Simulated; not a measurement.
# ZrSeS: single points about a listed cell, part 2 of 2

A set of self-consistent runs on ZrSeS under moves of single atoms, random distortions, further strains and shifts, to map its energy surface near the listed cell.

DFT PBEsol, scalar-relativistic, plane waves, PAW.

**4. A change within the space group**

Against the listed cell: strain xx, yy, zz, yz, xz, xy = +4.1, +4.1, +1.1, +0.0, +0.0, +0.0 %; atoms moved by 0.06 Å root mean square, at most 0.07 Å.

File input.yaml:

```yaml
crystal:
  lattice:
    - [3.904862318, 0.0, 0.0]
    - [-1.9524311589, 3.3817099656, 0.0]
    - [0.0, 0.0, 6.3052120221]
  atoms:
    - { symbol: Zr, position: [0.66666667, 0.33333333, 0.0009310174] }
    - { symbol: Se, position: [0.33333333, 0.66666667, 0.7529735767] }
    - { symbol: S, position: [0.0, 0.0, 0.2460954158] }
basis:
  ecutwfc: 420
kpoints:
  mp_grid: { grid: [12, 12, 6] }
hamiltonian:
  xc: pbesol
scf:
  occupations: { method: gaussian, width: 0.05 }
output:
  forces: true
  stress: true
  eigenvalues: true
  populations: true
```

The log of the run:

```text
Warning: RAYON_NUM_THREADS=1 ignored (pool sized by the plan → 1); use --threads N
Engine: dft, aarch64-unknown-linux-gnu
Pseudopotentials: kind: paw
Pseudopotential: Zr, paw, valence charge 12, recommended cutoff 420 eV (normal), Zr.paw
Pseudopotential: Se, paw, valence charge 16, recommended cutoff 420 eV (normal), Se.paw
Pseudopotential: S, paw, valence charge 6, recommended cutoff 420 eV (normal), S.paw
Functional definition: PBEsol
  exchange = pbesol_x
  correlation = pbesol_c
Crystal: 3 atoms, lattice volume = 83.261 Å³
Basis set: ecut = 420 eV, 1653 PW (Γ), exchange–correlation on 54×54×90 points (8 copies of the dense FFT grid, shifted against one another)
Bands: 21, of which v1, the nominal top of the filled ones, is band 17 counted from 1 (16 counted from 0)
Symmetry: 6 space group operations
Space group: P3m1 (ITA 156), of the structure as read, at distance tolerance 4.4e-5 Å
k-points: 100 of 864 (time reversal used)
Non-local potential: Zr, projectors of the file, l = 0: 3, l = 1: 2, l = 2: 2, l = 3: 2
Non-local potential: Se, projectors of the file, l = 0: 2, l = 1: 2, l = 2: 3, l = 3: 1
Non-local potential: S, projectors of the file, l = 0: 2, l = 1: 2, l = 2: 2
PAW form: soft (Blöchl's): semilocal exchange-correlation on the pseudo side does not see the compensation charge
PAW frozen core: Zr, regenerated for the run's functional, and the local potential with it (the file was generated under x = pbe(κ = 0.804, μ = 0.2195149727645171), c = pbe(β = 0.06672455060314922))
PAW frozen core: Se, regenerated for the run's functional, and the local potential with it (the file was generated under x = pbe(κ = 0.804, μ = 0.2195149727645171), c = pbe(β = 0.06672455060314922))
PAW frozen core: S, regenerated for the run's functional, and the local potential with it (the file was generated under x = pbe(κ = 0.804, μ = 0.2195149727645171), c = pbe(β = 0.06672455060314922))
PAW one-centre angular grid: Zr, 590 points (default); XC on 64 Gauss nodes
PAW one-centre angular grid: Se, 590 points (default); XC on 64 Gauss nodes
PAW one-centre angular grid: S, 110 points (default); XC on 64 Gauss nodes
Initial density: superposition of atomic densities (neutral atoms: chi_scale 0, normalization atom), corrected by the library's trained network
Initial wavefunctions: pseudopotential atomic-orbital guess
Functional: x = pbesol(κ = 0.804, μ = 0.12345679012345678), c = pbesol(β = 0.046)
SCF iter   1: F=—  HF=-10441.663118 eV  |F-HF|=—  |Δ(HF+E_count)|=         —  Δρ=4.16e-3  dr2=3.42e-2  ethr=1.77e-3  ⟨swp⟩=5.6  Hψ=8935  notcnv=0
preconditioner: auto → Resta (q_TF=auto, 2.350 Å⁻¹)  ε∞=6.5  [insulator: Δε(μ)=0.622 eV  Ē_g=6.917 eV  σ=0.050 eV  W_gap=1.00  n_scr=22 (ndim 8)  ℏωp=16.3 eV  f_vac=0.074  D(μ)=0.00/eV (n_scr^D=0)  ε∞_Penn≈6.5]
SCF iter   2: F=—  HF=-10441.656920 eV  |F-HF|=—  |Δ(HF+E_count)|=   6.20e-3  Δρ=1.41e-3  dr2=1.76e-3  ethr=1.01e-4  ⟨swp⟩=2.2  Hψ=3360  notcnv=0
SCF iter   3: F=—  HF=-10441.656777 eV  |F-HF|=—  |Δ(HF+E_count)|=   1.42e-4  Δρ=7.76e-4  dr2=5.51e-4  ethr=5.17e-6  ⟨swp⟩=2.0  Hψ=2595  notcnv=0
SCF iter   4: F=—  HF=-10441.656826 eV  |F-HF|=—  |Δ(HF+E_count)|=   4.86e-5  Δρ=1.46e-4  dr2=2.91e-5  ethr=1.62e-6  ⟨swp⟩=2.0  Hψ=2766  notcnv=0
SCF iter   5: F=—  HF=-10441.656843 eV  |F-HF|=—  |Δ(HF+E_count)|=   1.74e-5  Δρ=5.40e-5  dr2=3.93e-6  ethr=8.57e-8  ⟨swp⟩=2.0  Hψ=3700  notcnv=0
SCF iter   6: F=—  HF=-10441.656846 eV  |F-HF|=—  |Δ(HF+E_count)|=   2.48e-6  Δρ=2.38e-5  dr2=7.90e-7  ethr=1.16e-8  ⟨swp⟩=2.0  Hψ=3700  notcnv=0
SCF iter   7: F=-10441.656847 eV  HF=-10441.656847 eV  |F-HF|=1.11e-7  |Δ(HF+E_count)|=   9.83e-7  Δρ=6.61e-6  dr2=7.84e-8  ethr=2.94e-10  ⟨swp⟩=3.0  Hψ=9175  notcnv=0
SCF 1 converged in 7 iterations: F = -10441.656847 eV  dr2 = 7.84e-8
SCF converged after 7 iterations
Free energy (F): -10441.656847 eV
Harris-Foulkes:  -10441.656847 eV  (|F-HF|=1.11e-7)
Internal energy: -10441.656847 eV  (E = F + TS)
E sigma→0 (E₀):  -10441.656847 eV
Fermi energy:    6.482445 eV
--- Per-component energies (eV) ---
  E_band       = -594.725939
  E_kinetic    = 549.773190
  E_local      = -4109.116386  (includes V_loc(G=0)·N_el)
  E_nonlocal   = -484.827691
  E_hartree    = 1844.473015
  E_xc         = -357.262568
  E_vxc        = -372.216315  (∫ρ·V_xc dr)
  E_paw        = -5350.953421  (= ΣΔE_a)
  E_vpaw       = 132.709196  (= ΣTr[D̂ρ^β])
  E_aug_tail   = -0.000578  (compensation charges beyond the density's cutoff)
  E_ewald      = -2534.978528
  E_core_change = 1.236120  (= ΣΔE_core)
  E_smearing   = -0.000000  (= −TS)
  E_closure    = -0.000000  (closes the sum)
  Σ components = -10441.656847   (vs F -10441.656847, Δ=0.00e0)
--- Forces (eV/Å), atoms counted from 1 ---
  atom   1  Zr     0.00000000     0.00000000     1.12306028
  atom   2  Se     0.00000000     0.00000000     0.58533034
  atom   3  S     -0.00000000    -0.00000000    -1.70837784
  max |Σ_I F_I| component: 1.28e-5 eV/Å
--- Stress (GPa, compression-positive) ---
      -10.379673       0.000000       0.000000
        0.000000     -10.379673      -0.000000
        0.000000      -0.000000      -7.413094
  P = ⅓ Tr σ = -9.3908 GPa (-93.908 kbar)
--- Band table (eV; the first three rows and the last of 100) ---
  k-point 0: bands = ["-43.4083", "-40.5547", "-40.5547", "-40.5491", "-40.5491", "-40.5467", "-21.4049", "-21.3183", "-21.3183", "-6.3445", "-5.1605", "2.1733", "3.7217", "3.7217", "6.0044", "6.0044", "6.1359", "7.3362", "7.3362", "7.8985", "10.2470"]
  k-point 1: bands = ["-43.4083", "-40.5547", "-40.5547", "-40.5491", "-40.5491", "-40.5467", "-21.4049", "-21.3183", "-21.3183", "-6.3125", "-5.2106", "2.3288", "3.7306", "3.7306", "5.7447", "5.9750", "5.9750", "7.3310", "7.3310", "7.9773", "10.3117"]
  k-point 2: bands = ["-43.4083", "-40.5547", "-40.5547", "-40.5491", "-40.5491", "-40.5467", "-21.4050", "-21.3183", "-21.3183", "-6.2392", "-5.3196", "2.7238", "3.7487", "3.7487", "5.0036", "5.9169", "5.9169", "7.3204", "7.3204", "8.0529", "10.4450"]
  k-point 99: bands = ["-43.4007", "-40.5545", "-40.5537", "-40.5490", "-40.5489", "-40.5464", "-21.4058", "-21.4012", "-21.3751", "-5.5634", "-5.0475", "2.8873", "3.0680", "3.1965", "4.2097", "4.4348", "4.4747", "7.9196", "8.3598", "8.3982", "10.5789"]
--- Löwdin populations: 3 sites ---
  site symbol       q [e]
     0     Zr     11.1197
     1     Se     16.3194
     2      S      6.4250
  spilling = 0.004000 (of n_electrons = 34.000000)
```

It took 33 s on 1 thread of an Arm CPU, shared host; peak memory 0.42 GiB.

Site by site:

```
atom  Löwdin electrons
 Zr1             11.12
 Se2             16.32
  S3              6.42
```

**5. A single atom displaced**

What differs from the listed cell: atom 1 (Zr) moved by 0.22 Å.

File input.yaml:

```yaml
crystal:
  lattice:
    - [3.7500238339, 0.0, 0.0]
    - [-1.8750119169, 3.2476159049, 0.0]
    - [0.0, 0.0, 6.2348208942]
  atoms:
    - { symbol: Zr, position: [0.6478027549, 0.3227039942, 0.047225864] }
    - { symbol: Se, position: [0.33333333, 0.66666667, 0.75337843] }
    - { symbol: S, position: [0.0, 0.0, 0.23411203] }
basis:
  ecutwfc: 420
kpoints:
  mp_grid: { grid: [12, 12, 6] }
hamiltonian:
  xc: pbesol
scf:
  occupations: { method: gaussian, width: 0.05 }
output:
  forces: true
  stress: true
  eigenvalues: true
```

The log of the run:

```text
Warning: RAYON_NUM_THREADS=1 ignored (pool sized by the plan → 1); use --threads N
[... 8 set-up lines as earlier in the session ...]
Crystal: 3 atoms, lattice volume = 75.932 Å³
Basis set: ecut = 420 eV, 1521 PW (Γ), exchange–correlation on 54×54×90 points (8 copies of the dense FFT grid, shifted against one another)
Bands: 21, of which v1, the nominal top of the filled ones, is band 17 counted from 1 (16 counted from 0)
[... 1 set-up line as earlier in the session ...]
Space group: P1 (ITA 1), of the structure as read, at distance tolerance 4.2e-5 Å
k-points: 436 of 864 (time reversal used)
[... 13 set-up lines as earlier in the session ...]
SCF iter   1: F=—  HF=-10441.811104 eV  |F-HF|=—  |Δ(HF+E_count)|=         —  Δρ=5.19e-3  dr2=4.31e-2  ethr=1.77e-3  ⟨swp⟩=5.6  Hψ=42928  notcnv=0
preconditioner: auto → Resta (q_TF=auto, 2.386 Å⁻¹)  ε∞=6.1  [insulator: Δε(μ)=0.276 eV  Ē_g=7.512 eV  σ=0.050 eV  W_gap=1.00  n_scr=22 (ndim 8)  ℏωp=17.0 eV  f_vac=0.064  D(μ)=0.00/eV (n_scr^D=0)  ε∞_Penn≈6.1]
SCF iter   2: F=—  HF=-10441.802731 eV  |F-HF|=—  |Δ(HF+E_count)|=   8.37e-3  Δρ=1.78e-3  dr2=2.45e-3  ethr=1.27e-4  ⟨swp⟩=2.0  Hψ=14245  notcnv=0
SCF iter   3: F=—  HF=-10441.802544 eV  |F-HF|=—  |Δ(HF+E_count)|=   1.87e-4  Δρ=9.90e-4  dr2=7.14e-4  ethr=7.21e-6  ⟨swp⟩=2.8  Hψ=13397  notcnv=0
SCF iter   4: F=—  HF=-10441.802577 eV  |F-HF|=—  |Δ(HF+E_count)|=   3.33e-5  Δρ=2.13e-4  dr2=3.56e-5  ethr=2.10e-6  ⟨swp⟩=2.1  Hψ=12135  notcnv=0
SCF iter   5: F=—  HF=-10441.802564 eV  |F-HF|=—  |Δ(HF+E_count)|=   1.31e-5  Δρ=6.02e-5  dr2=3.24e-6  ethr=1.05e-7  ⟨swp⟩=2.0  Hψ=16091  notcnv=0
SCF iter   6: F=—  HF=-10441.802566 eV  |F-HF|=—  |Δ(HF+E_count)|=   2.06e-6  Δρ=1.93e-5  dr2=3.45e-7  ethr=9.54e-9  ⟨swp⟩=2.0  Hψ=16134  notcnv=0
SCF iter   7: F=-10441.802566 eV  HF=-10441.802566 eV  |F-HF|=1.85e-8  |Δ(HF+E_count)|=   3.15e-7  Δρ=5.29e-6  dr2=2.74e-8  ethr=2.94e-10  ⟨swp⟩=5.3  Hψ=34909  notcnv=0
SCF 1 converged in 7 iterations: F = -10441.802566 eV  dr2 = 2.74e-8
SCF converged after 7 iterations
Free energy (F): -10441.802566 eV
Harris-Foulkes:  -10441.802566 eV  (|F-HF|=1.85e-8)
Internal energy: -10441.802566 eV  (E = F + TS)
E sigma→0 (E₀):  -10441.802566 eV
Fermi energy:    7.988443 eV
--- Per-component energies (eV) ---
  E_band       = -554.784958
  E_kinetic    = 557.757145
  E_local      = -3895.318163  (includes V_loc(G=0)·N_el)
  E_nonlocal   = -483.913775
  E_hartree    = 1755.464955
  E_xc         = -360.104755
  E_vxc        = -375.966469  (∫ρ·V_xc dr)
  E_paw        = -5351.714094  (= ΣΔE_a)
  E_vpaw       = 131.722957  (= ΣTr[D̂ρ^β])
  E_aug_tail   = -0.000565  (compensation charges beyond the density's cutoff)
  E_ewald      = -2665.209434
  E_core_change = 1.236120  (= ΣΔE_core)
  E_smearing   = -0.000000  (= −TS)
  E_closure    = -0.000000  (closes the sum)
  Σ components = -10441.802566   (vs F -10441.802566, Δ=0.00e0)
--- Forces (eV/Å), atoms counted from 1 ---
  atom   1  Zr     0.34918000     0.22649609    -2.71003875
  atom   2  Se     0.02354950     0.01606134     1.43788200
  atom   3  S     -0.37273125    -0.24255872     1.27222593
  max |Σ_I F_I| component: 6.92e-5 eV/Å
--- Stress (GPa, compression-positive) ---
       -0.127216       0.946697      -1.018459
        0.946697      -1.395320      -0.665760
       -1.018459      -0.665760      -2.927331
  P = ⅓ Tr σ = -1.4833 GPa (-14.833 kbar)
--- Band table (eV; the first three rows and the last of 436) ---
  k-point 0: bands = ["-41.7855", "-39.0880", "-39.0876", "-39.0827", "-39.0807", "-39.0773", "-19.8582", "-19.7926", "-19.7759", "-5.8214", "-4.2754", "2.7285", "3.7769", "3.8289", "6.8688", "7.7011", "7.8320", "8.5085", "8.6434", "9.7305", "11.7230"]
  k-point 1: bands = ["-41.7855", "-39.0880", "-39.0876", "-39.0827", "-39.0807", "-39.0773", "-19.8582", "-19.7926", "-19.7759", "-5.7939", "-4.3240", "2.8775", "3.7800", "3.8324", "6.5396", "7.6753", "7.8092", "8.5002", "8.6412", "9.7858", "11.9262"]
  k-point 2: bands = ["-41.7855", "-39.0880", "-39.0876", "-39.0827", "-39.0807", "-39.0773", "-19.8584", "-19.7926", "-19.7759", "-5.7335", "-4.4256", "3.2391", "3.7857", "3.8395", "5.8890", "7.6253", "7.7664", "8.4840", "8.6359", "9.8443", "12.1960"]
  k-point 435: bands = ["-41.7708", "-39.0877", "-39.0871", "-39.0827", "-39.0807", "-39.0769", "-20.0124", "-19.8399", "-19.8051", "-5.1129", "-3.9241", "2.4718", "3.9245", "4.1072", "4.9517", "6.1336", "6.7637", "8.3490", "10.0017", "10.0906", "11.7248"]
```

It took 1.8 min on 1 thread of an Arm CPU, shared host; peak memory 0.87 GiB.

**6. Summary of results**

This closing draws on all 2 parts.

| step | case | energy (meV/atom) | pressure (GPa) | largest force (eV/Å) | gap on the mesh (eV) |
| --- | --- | --- | --- | --- | --- |
| 2 | random moves and strain, cell strained | +0.0 | -9.7 | 2.65 | 0.87 |
| 3 | one atom moved | -278.4 | 3.5 | 1.94 | 0.95 |
| 4 | a change within the space group | -200.9 | -9.4 | 1.71 | 0.69 |
| 5 | a single atom displaced | -249.5 | -1.5 | 2.74 | 0.32 |

Energies are counted from step 2, with the smearing taken to zero. 

**Reading.** Among the distorted cells of the listed formula and level the largest force, 2.74 eV/Å, acts on Zr1 in step 5. Among the distorted cells of the listed formula and level the gap runs from 0.32 eV to 0.95 eV.

These are semilocal Kohn-Sham gaps, which aren't the measured quantity. Such gaps usually fall short of the measured ones.
